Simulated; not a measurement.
# SiGeH3 (doublet): one geometry, many settings at a displaced geometry (v2)

Aim: run SiGeH3 (doublet) at one geometry under a spread of methods and options, and see what each costs and gives.

Computed with an electronic-structure code, Gaussian basis. Level: the settings change from run to run.

21 further runs of the same task are left out: 9 that didn't finish, 12 set aside as unsound or not needed.

### 1 The system

The geometry is a PBE0/def2-TZVP stationary point (not a proven minimum) with its atoms shifted at random (size 0.100 Å). No spin-orbit coupling is included. The filled d shell of Ge may be among the frozen orbitals whatever the setting's name suggests; the logs give the count.

5 atoms, charge 0, spin multiplicity 2.

Atoms are counted from 1 here; the program's logs count them from 0.

Bond lengths: Si1–Ge2 2.415 Å, Ge2–H3 1.478 Å, Ge2–H4 1.542 Å, Ge2–H5 1.693 Å. Angles: Si1–Ge2–H3 107.8°, Si1–Ge2–H4 113.5°, Si1–Ge2–H5 115.0°, H3–Ge2–H4 113.5°, H3–Ge2–H5 104.9°, H4–Ge2–H5 101.9°.

### 2 HF/cc-pVDZ

The input, in.yaml:

```yaml
crystal:
  periodic: [false, false, false]
  atoms:
    - {symbol: Si, position_ang: [0.123707, -0.003902, 1.773950]}
    - {symbol: Ge, position_ang: [-0.045959, 0.004472, -0.634665]}
    - {symbol: H, position_ang: [-1.481309, -0.027968, -0.985487]}
    - {symbol: H, position_ang: [0.724752, 1.161698, -1.301277]}
    - {symbol: H, position_ang: [0.621719, -1.347262, -1.404161]}
basis:
  gaussian: {orbitals: cc-pVDZ}
magnetization: {spin_polarized: false, initial_magnetization: 1}
hamiltonian: {xc: hf}
accuracy: high
scf: {lower_state_search: off}
output: {forces: true, orbitals: {seedname: orbitals}}
```

The run is started by

```
dft run in.yaml --threads 1 --pin off --events-out ev --progress --plain --max-ram 2393MiB
```

The log of the run:

```text
Functional definition: HF
  name "HF"
  cite "Fock, Z. Phys. 61, 126 (1930) doi:10.1007/BF01340294"
  parent pbe
  exchange = exact_x
  correlation = 0
these checks for a lower state are left out or cut short: stability, starts, cluster_reference, orbital_swaps, neighbouring_geometries, increment
1309 factors; integrals over basis functions are off by at most 4.4e-9 eV
mean field evaluation 1: about -64379.0770 eV, gradient 1.0e1 eV
mean field evaluation 2: about -64379.0872 eV, gradient 1.0e1 eV
mean field evaluation 4: about -64379.9897 eV, gradient 1.0e0 eV
mean field evaluation 8: about -64379.9979 eV, gradient 3.0e-2 eV
mean field evaluation 16: about -64379.9980 eV, gradient 3.2e-5 eV
mean field -64379.99799160 eV, -2365.9212878614 hartree, gradient 3.3e-8 eV, S^2 0.750000; 0 other end points of the search recorded, 0 dependent functions left out
the calculation of the forces begins
reference -64379.99799160 eV, -2365.9212878614 hartree; 25, 24 occupied and 35, 36 virtual orbitals, 1309 factors
Total energy: -64379.99799160 eV, -2365.9212878614 hartree
Atom 0 at     0.123707    -0.003902     1.773950 Å, force     0.054617    -0.016655     0.530227 eV/Å
Atom 1 at    -0.045959     0.004472    -0.634665 Å, force     2.169087    -1.702178    -1.183803 eV/Å
Atom 2 at    -1.481309    -0.027968    -0.985487 Å, force    -1.235714     0.184662    -0.366185 eV/Å
Atom 3 at     0.724752     1.161698    -1.301277 Å, force    -0.240637     0.144888     0.040047 eV/Å
Atom 4 at     0.621719    -1.347262    -1.404161 Å, force    -0.747353     1.389284     0.979715 eV/Å
Dipole moment:    -0.048407     0.080322     0.088778 e Å
Checks for a lower state left out: stability, starts, cluster_reference, orbital_swaps, neighbouring_geometries, increment
```

Run time: 7.5 s. Hardware: 1 thread of Intel Xeon Platinum 8259CL at 2.50GHz, shared host.

### 3 MP2 on ROHF/def2-SVP

Changes to in.yaml since step 2:

```diff
@@ -9,7 +9,5 @@
 basis:
-  gaussian: {orbitals: cc-pVDZ}
+  gaussian: {orbitals: def2-SVP}
 magnetization: {spin_polarized: false, initial_magnetization: 1}
-hamiltonian: {xc: hf}
-accuracy: high
-scf: {lower_state_search: off}
-output: {forces: true, orbitals: {seedname: orbitals}}
+correlation: {method: mp2, electrons: outside_noble_gas}
+scf: {lower_state_search: full}
```

Launched as before.

The log of the run, cut to the lines that bear on the results:

```text
Functional definition: HF
  name "HF"
  cite "Fock, Z. Phys. 61, 126 (1930) doi:10.1007/BF01340294"
  parent pbe
[...]
637 factors; integrals over basis functions are off by at most 1.4e-3 eV
[...]
mean field -64371.12696023 eV, -2365.5952834715 hartree, gradient 2.5e-6 eV, S^2 0.750000; 9 other end points of the search recorded, 0 dependent functions left out
[...]
19 core orbitals not correlated: weight in the atoms' cores, before any rotation towards them, 0.999 or more for the frozen orbitals, at most 0.000 for the correlated occupied ones
reference -64371.12696023 eV, -2365.5952834715 hartree; 6, 5 occupied and 40, 41 virtual orbitals, 637 factors
second order -4.37513409 eV of doubles, -0.05825146 eV of singles
Total energy: -64375.56034579 eV, -2365.7582073856 hartree
```

Wall time 20 s (1 thread of Intel Xeon Platinum 8259CL at 2.50GHz, shared host).

### 4 HF/cc-pVDZ

Changes to in.yaml since step 3:

```diff
@@ -9,5 +9,6 @@
 basis:
-  gaussian: {orbitals: def2-SVP}
+  gaussian: {orbitals: cc-pVDZ}
 magnetization: {spin_polarized: false, initial_magnetization: 1}
-correlation: {method: mp2, electrons: outside_noble_gas}
-scf: {lower_state_search: full}
+hamiltonian: {xc: hf}
+accuracy: high
+output: {forces: true, orbitals: {seedname: orbitals}}
```

Launched as before.

The log of the run, cut to the lines that bear on the results:

```text
Functional definition: HF
  name "HF"
  cite "Fock, Z. Phys. 61, 126 (1930) doi:10.1007/BF01340294"
  parent pbe
[...]
1309 factors; integrals over basis functions are off by at most 4.4e-9 eV
[...]
mean field -64379.99799160 eV, -2365.9212878614 hartree, gradient 3.3e-8 eV, S^2 0.750000; 3 other end points of the search recorded, 0 dependent functions left out
[...]
reference -64379.99799160 eV, -2365.9212878614 hartree; 25, 24 occupied and 35, 36 virtual orbitals, 1309 factors
Total energy: -64379.99799160 eV, -2365.9212878614 hartree
Atom 0 at     0.123707    -0.003902     1.773950 Å, force     0.054617    -0.016655     0.530227 eV/Å
Atom 1 at    -0.045959     0.004472    -0.634665 Å, force     2.169087    -1.702178    -1.183803 eV/Å
Atom 2 at    -1.481309    -0.027968    -0.985487 Å, force    -1.235714     0.184662    -0.366185 eV/Å
Atom 3 at     0.724752     1.161698    -1.301277 Å, force    -0.240637     0.144888     0.040047 eV/Å
Atom 4 at     0.621719    -1.347262    -1.404161 Å, force    -0.747353     1.389284     0.979715 eV/Å
Dipole moment:    -0.048407     0.080322     0.088778 e Å
```

Wall time 8.5 s (1 thread of Intel Xeon Platinum 8259CL at 2.50GHz, shared host).

### 5 CCSD(T)/cc-pVDZ

Changes to in.yaml since step 4:

```diff
@@ -10,5 +10,5 @@
   gaussian: {orbitals: cc-pVDZ}
-magnetization: {spin_polarized: false, initial_magnetization: 1}
-hamiltonian: {xc: hf}
-accuracy: high
-output: {forces: true, orbitals: {seedname: orbitals}}
+magnetization: {spin_polarized: true, initial_magnetization: 1}
+hamiltonian: {xc: {name: PBE}}
+correlation: {method: ccsd_t, electrons: valence}
+output: {forces: true}
```

The command is unchanged.

The log of the run, cut to the lines that bear on the results:

```text
Functional definition: PBE
  name "PBE"
  cite "Perdew, Burke & Ernzerhof, Phys. Rev. Lett. 77, 3865 (1996) doi:10.1103/PhysRevLett.77.3865"
  parent pbe
[...]
640 factors; integrals over basis functions are off by at most 1.1e-3 eV
[...]
mean field -64428.09837262 eV, -2367.6889442603 hartree, gradient 4.1e-8 eV, S^2 0.754034; 7 other end points of the search recorded, 0 dependent functions left out
14 core orbitals not correlated: weight in the atoms' cores, before any rotation towards them, 1.000 or more for the frozen orbitals, at most 0.000 for the correlated occupied ones
reference -64379.25995614 eV, -2365.8941655586 hartree; 11, 10 occupied and 35, 36 virtual orbitals, 640 factors
second order -5.42625775 eV of doubles, -0.58955114 eV of singles
cycle   1  -6.46794907 eV  change   -4.6e-1 eV  update   7.8e-2
[...]
cycle   4  -6.82651542 eV  change    9.9e-9 eV  update   9.4e-9
perturbative correction -0.21597182 eV, -0.0079368181 hartree
[...]
Total energy: -64386.30244339 eV, -2366.1529721911 hartree
Atom 0 at     0.123707    -0.003902     1.773950 Å, force     0.026479    -0.017772     0.443041 eV/Å
Atom 1 at    -0.045959     0.004472    -0.634665 Å, force     2.101589    -1.580679    -0.873178 eV/Å
Atom 2 at    -1.481309    -0.027968    -0.985487 Å, force    -1.244813     0.155846    -0.381484 eV/Å
Atom 3 at     0.724752     1.161698    -1.301277 Å, force    -0.191253     0.172302    -0.040415 eV/Å
Atom 4 at     0.621719    -1.347262    -1.404161 Å, force    -0.692002     1.270303     0.852037 eV/Å
Dipole moment:    -0.039442     0.064424     0.117018 e Å
```

Run time: 66 s. Hardware: 1 thread of Intel Xeon Platinum 8259CL at 2.50GHz, shared host; peak memory 0.31 GiB.

From the report: ⟨S²⟩ of the determinant 0.754 (pure doublet: 0.75); correlation -7.0425 eV; T1 0.023; largest double amplitude 0.07. The orbitals are Kohn-Sham ones, so correlation energy and T1 don't compare with those on Hartree-Fock orbitals.

### 6 CCSD(T) on ROHF/def2-mTZVP

Changes to in.yaml since step 5:

```diff
@@ -9,6 +9,4 @@
 basis:
-  gaussian: {orbitals: cc-pVDZ}
-magnetization: {spin_polarized: true, initial_magnetization: 1}
-hamiltonian: {xc: {name: PBE}}
-correlation: {method: ccsd_t, electrons: valence}
-output: {forces: true}
+  gaussian: {orbitals: def2-mTZVP, point_charges: [{charge: -0.50, position_ang: [4.312, 0.538, -0.111]}]}
+magnetization: {spin_polarized: false, initial_magnetization: 1}
+correlation: {method: ccsd_t, electrons: outside_noble_gas, diis_vectors: 4}
```

Launched as before.

The log of the run, cut to the lines that bear on the results:

```text
Functional definition: HF
  name "HF"
  cite "Fock, Z. Phys. 61, 126 (1930) doi:10.1007/BF01340294"
  parent pbe
[...]
630 factors; integrals over basis functions are off by at most 7.5e-4 eV
[...]
mean field -64380.77781351 eV, -2365.9499457878 hartree, gradient 1.2e-6 eV, S^2 0.750000; 9 other end points of the search recorded, 0 dependent functions left out
[...]
determinant -64380.77781351 eV, -2365.9499457878 hartree, with singles and doubles -64385.64914332 eV, -2366.1289638566 hartree
determinant -64380.65767385 eV, -2365.9455307368 hartree, with singles and doubles -64385.54057081 eV, -2366.1249738903 hartree
determinant -64378.17573358 eV, -2365.8543211142 hartree, with singles and doubles -64383.09347887 eV, -2366.0350449205 hartree
determinant -64377.87390817 eV, -2365.8432292349 hartree, with singles and doubles -64382.83593025 eV, -2366.0255801832 hartree
determinant -64380.77781351 eV, -2365.9499457878 hartree, with singles and doubles -64385.63929610 eV, -2366.1286019777 hartree
determinant -64380.65767385 eV, -2365.9455307368 hartree, with singles and doubles -64385.53026846 eV, -2366.1245952861 hartree
19 core orbitals not correlated: weight in the atoms' cores, before any rotation towards them, 0.999 or more for the frozen orbitals, at most 0.000 for the correlated occupied ones
reference -64380.77781351 eV, -2365.9499457878 hartree; 6, 5 occupied and 42, 43 virtual orbitals, 630 factors
second order -3.76214251 eV of doubles, -0.04667106 eV of singles
cycle   1  -4.86148320 eV  change   -6.1e-7 eV  update   2.7e-6
perturbative correction -0.14259554 eV, -0.0052402896 hartree
Total energy: -64385.78189225 eV, -2366.1338422898 hartree
```

Run time: 29 s. Hardware: 1 thread of Intel Xeon Platinum 8259CL at 2.50GHz, shared host.

From the report: correlation -5.0041 eV; T1 0.020; largest double amplitude 0.06.

### 7 MP2 on UHF/cc-pVDZ

Changes to in.yaml since step 6:

```diff
@@ -9,4 +9,4 @@
 basis:
-  gaussian: {orbitals: def2-mTZVP, point_charges: [{charge: -0.50, position_ang: [4.312, 0.538, -0.111]}]}
-magnetization: {spin_polarized: false, initial_magnetization: 1}
-correlation: {method: ccsd_t, electrons: outside_noble_gas, diis_vectors: 4}
+  gaussian: {orbitals: cc-pVDZ}
+magnetization: {spin_polarized: true, initial_magnetization: 1}
+correlation: {method: mp2, electrons: valence}
```

Launched as before.

The log of the run, cut to the lines that bear on the results:

```text
Functional definition: HF
  name "HF"
  cite "Fock, Z. Phys. 61, 126 (1930) doi:10.1007/BF01340294"
  parent pbe
[...]
640 factors; integrals over basis functions are off by at most 1.1e-3 eV
[...]
mean field -64380.12542590 eV, -2365.9259709855 hartree, gradient 1.8e-6 eV, S^2 0.958276; 6 other end points of the search recorded, 0 dependent functions left out
14 core orbitals not correlated: weight in the atoms' cores, before any rotation towards them, 1.000 or more for the frozen orbitals, at most 0.000 for the correlated occupied ones
reference -64380.12542590 eV, -2365.9259709855 hartree; 11, 10 occupied and 35, 36 virtual orbitals, 640 factors
second order -4.80072459 eV of doubles, -0.00000000 eV of singles
Total energy: -64384.92615049 eV, -2366.1023943601 hartree
```

It took 8 s on 1 thread of Intel Xeon Platinum 8259CL at 2.50GHz, shared host.

From the report: ⟨S²⟩ of the determinant 0.958 (pure doublet: 0.75).

### 8 CCSD on ROHF/6-31G

Changes to in.yaml since step 7:

```diff
@@ -9,4 +9,5 @@
 basis:
-  gaussian: {orbitals: cc-pVDZ}
-magnetization: {spin_polarized: true, initial_magnetization: 1}
-correlation: {method: mp2, electrons: valence}
+  gaussian: {orbitals: 6-31G}
+magnetization: {spin_polarized: false, initial_magnetization: 1}
+correlation: {method: ccsd, electrons: all, diis_vectors: 12}
+scf: {lower_state_search: off}
```

Launched as before.

The log of the run, cut to the lines that bear on the results:

```text
Functional definition: HF
  name "HF"
  cite "Fock, Z. Phys. 61, 126 (1930) doi:10.1007/BF01340294"
  parent pbe
[...]
486 factors; integrals over basis functions are off by at most 4.9e-4 eV
[...]
mean field -64370.41312827 eV, -2365.5690506308 hartree, gradient 2.6e-6 eV, S^2 0.750000; 0 other end points of the search recorded, 0 dependent functions left out
reference -64370.41312827 eV, -2365.5690506308 hartree; 25, 24 occupied and 23, 24 virtual orbitals, 486 factors
second order -8.06823198 eV of doubles, -0.01095776 eV of singles
cycle   1  -7.89834581 eV  change    1.8e-1 eV  update   8.0e-2
[...]
cycle  11  -8.34910631 eV  change   -2.0e-6 eV  update   5.5e-5
Total energy: -64378.76223458 eV, -2365.8758746283 hartree
Checks for a lower state left out: stability, starts, cluster_reference, orbital_swaps, neighbouring_geometries, increment
```

Run time: 9 s. Hardware: 1 thread of Intel Xeon Platinum 8259CL at 2.50GHz, shared host; peak memory 0.27 GiB.

From the report: correlation -8.3491 eV; T1 0.007; largest double amplitude 0.07.

### 9 MP2 on ROHF/cc-pVDZ

Changes to in.yaml since step 8:

```diff
@@ -9,5 +9,4 @@
 basis:
-  gaussian: {orbitals: 6-31G}
+  gaussian: {orbitals: cc-pVDZ}
 magnetization: {spin_polarized: false, initial_magnetization: 1}
-correlation: {method: ccsd, electrons: all, diis_vectors: 12}
-scf: {lower_state_search: off}
+correlation: {method: mp2, electrons: outside_noble_gas}
```

Same command.

The log of the run, cut to the lines that bear on the results:

```text
Functional definition: HF
  name "HF"
  cite "Fock, Z. Phys. 61, 126 (1930) doi:10.1007/BF01340294"
  parent pbe
[...]
640 factors; integrals over basis functions are off by at most 1.1e-3 eV
[...]
mean field -64379.99787062 eV, -2365.9212834154 hartree, gradient 2.1e-6 eV, S^2 0.750000; 4 other end points of the search recorded, 0 dependent functions left out
[...]
19 core orbitals not correlated: weight in the atoms' cores, before any rotation towards them, 0.999 or more for the frozen orbitals, at most 0.000 for the correlated occupied ones
reference -64379.99787062 eV, -2365.9212834154 hartree; 6, 5 occupied and 35, 36 virtual orbitals, 640 factors
second order -4.38778940 eV of doubles, -0.06181956 eV of singles
Total energy: -64384.44747959 eV, -2366.0848035288 hartree
```

It took 15 s on 1 thread of Intel Xeon Platinum 8259CL at 2.50GHz, shared host.

### 10 CISD/def2-SVPD

Changes to in.yaml since step 9:

```diff
@@ -9,4 +9,7 @@
 basis:
-  gaussian: {orbitals: cc-pVDZ}
+  gaussian: {orbitals: def2-SVPD}
 magnetization: {spin_polarized: false, initial_magnetization: 1}
-correlation: {method: mp2, electrons: outside_noble_gas}
+hamiltonian: {pseudopotentials: {relativity: none}}
+correlation: {active_space: {ras: {orbitals: [5, 1, 61], electrons: 11, max_holes: 2, max_particles: 2}, fixed_orbitals: true}}
+scf: {lower_state_search: off}
+output: {forces: true}
```

Launched as before.

The log of the run, cut to the lines that bear on the results:

```text
Functional definition: HF
  name "HF"
  cite "Fock, Z. Phys. 61, 126 (1930) doi:10.1007/BF01340294"
  parent pbe
[...]
836 factors; integrals over basis functions are off by at most 1.3e-3 eV
[...]
mean field -64371.20706949 eV, -2365.5982274323 hartree, gradient 1.8e-6 eV, S^2 0.750000; 0 other end points of the search recorded, 0 dependent functions left out
reference -64371.20706949 eV, -2365.5982274323 hartree; 25, 24 occupied and 61, 62 virtual orbitals, 836 factors
state -64376.51485707 eV, -2365.7932850282 hartree
[...]
Total energy: -64376.51485707 eV, -2365.7932850282 hartree
Atom 0 at     0.123707    -0.003902     1.773950 Å, force     0.029890    -0.016535     0.386337 eV/Å
Atom 1 at    -0.045959     0.004472    -0.634665 Å, force     2.152749    -1.628837    -0.918900 eV/Å
Atom 2 at    -1.481309    -0.027968    -0.985487 Å, force    -1.266486     0.161269    -0.370796 eV/Å
Atom 3 at     0.724752     1.161698    -1.301277 Å, force    -0.201702     0.160586    -0.003821 eV/Å
Atom 4 at     0.621719    -1.347262    -1.404161 Å, force    -0.714450     1.323516     0.907178 eV/Å
Dipole moment:    -0.037773     0.068338     0.116012 e Å
Checks for a lower state left out: starts, cluster_reference, orbital_swaps, neighbouring_geometries, increment
```

Run time: 71 s. Hardware: 1 thread of Intel Xeon Platinum 8259CL at 2.50GHz, shared host; peak memory 1.1 GiB.

From the report: 243,457 determinants.

### 11 The runs in one table

Where basis and cores are those of an earlier UCCSDT(Q)/cc-pVDZ run (-64385.8284 eV), and the state is the same kind, the miss against it is given.

```csv
level,correlated,functions,energy (eV),from UCCSDT(Q) (meV),time
HF/cc-pVDZ,,60,-64379.9980,5830.4,7.5 s
MP2 on ROHF/def2-SVP,outside noble gas,65,-64375.5603,,20 s
HF/cc-pVDZ,,60,-64379.9980,5830.4,8.5 s
CCSD(T)/cc-pVDZ (on PBE orbitals),valence,60,-64386.3024,,66 s
CCSD(T) on ROHF/def2-mTZVP (beside a point charge),outside noble gas,67,-64385.7819,,29 s
MP2 on UHF/cc-pVDZ,valence,60,-64384.9262,,8 s
CCSD on ROHF/6-31G,all,48,-64378.7622,,9 s
MP2 on ROHF/cc-pVDZ,outside noble gas,60,-64384.4475,1380.9,15 s
CISD/def2-SVPD,outside noble gas,86,-64376.5149,,71 s
```

### 12 What came out

```
quantity                 value
    runs                     9
quickest     HF/cc-pVDZ, 7.5 s
 slowest  CISD/def2-SVPD, 71 s
```

What this shows: Total energies in different bases, with other cores or another treatment of relativity can't be set against each other. CISD/def2-SVPD took 9 times as long as HF/cc-pVDZ; the jobs differ in more than the method. Hartree-Fock, CASSCF and CASCI lack dynamic correlation by design.
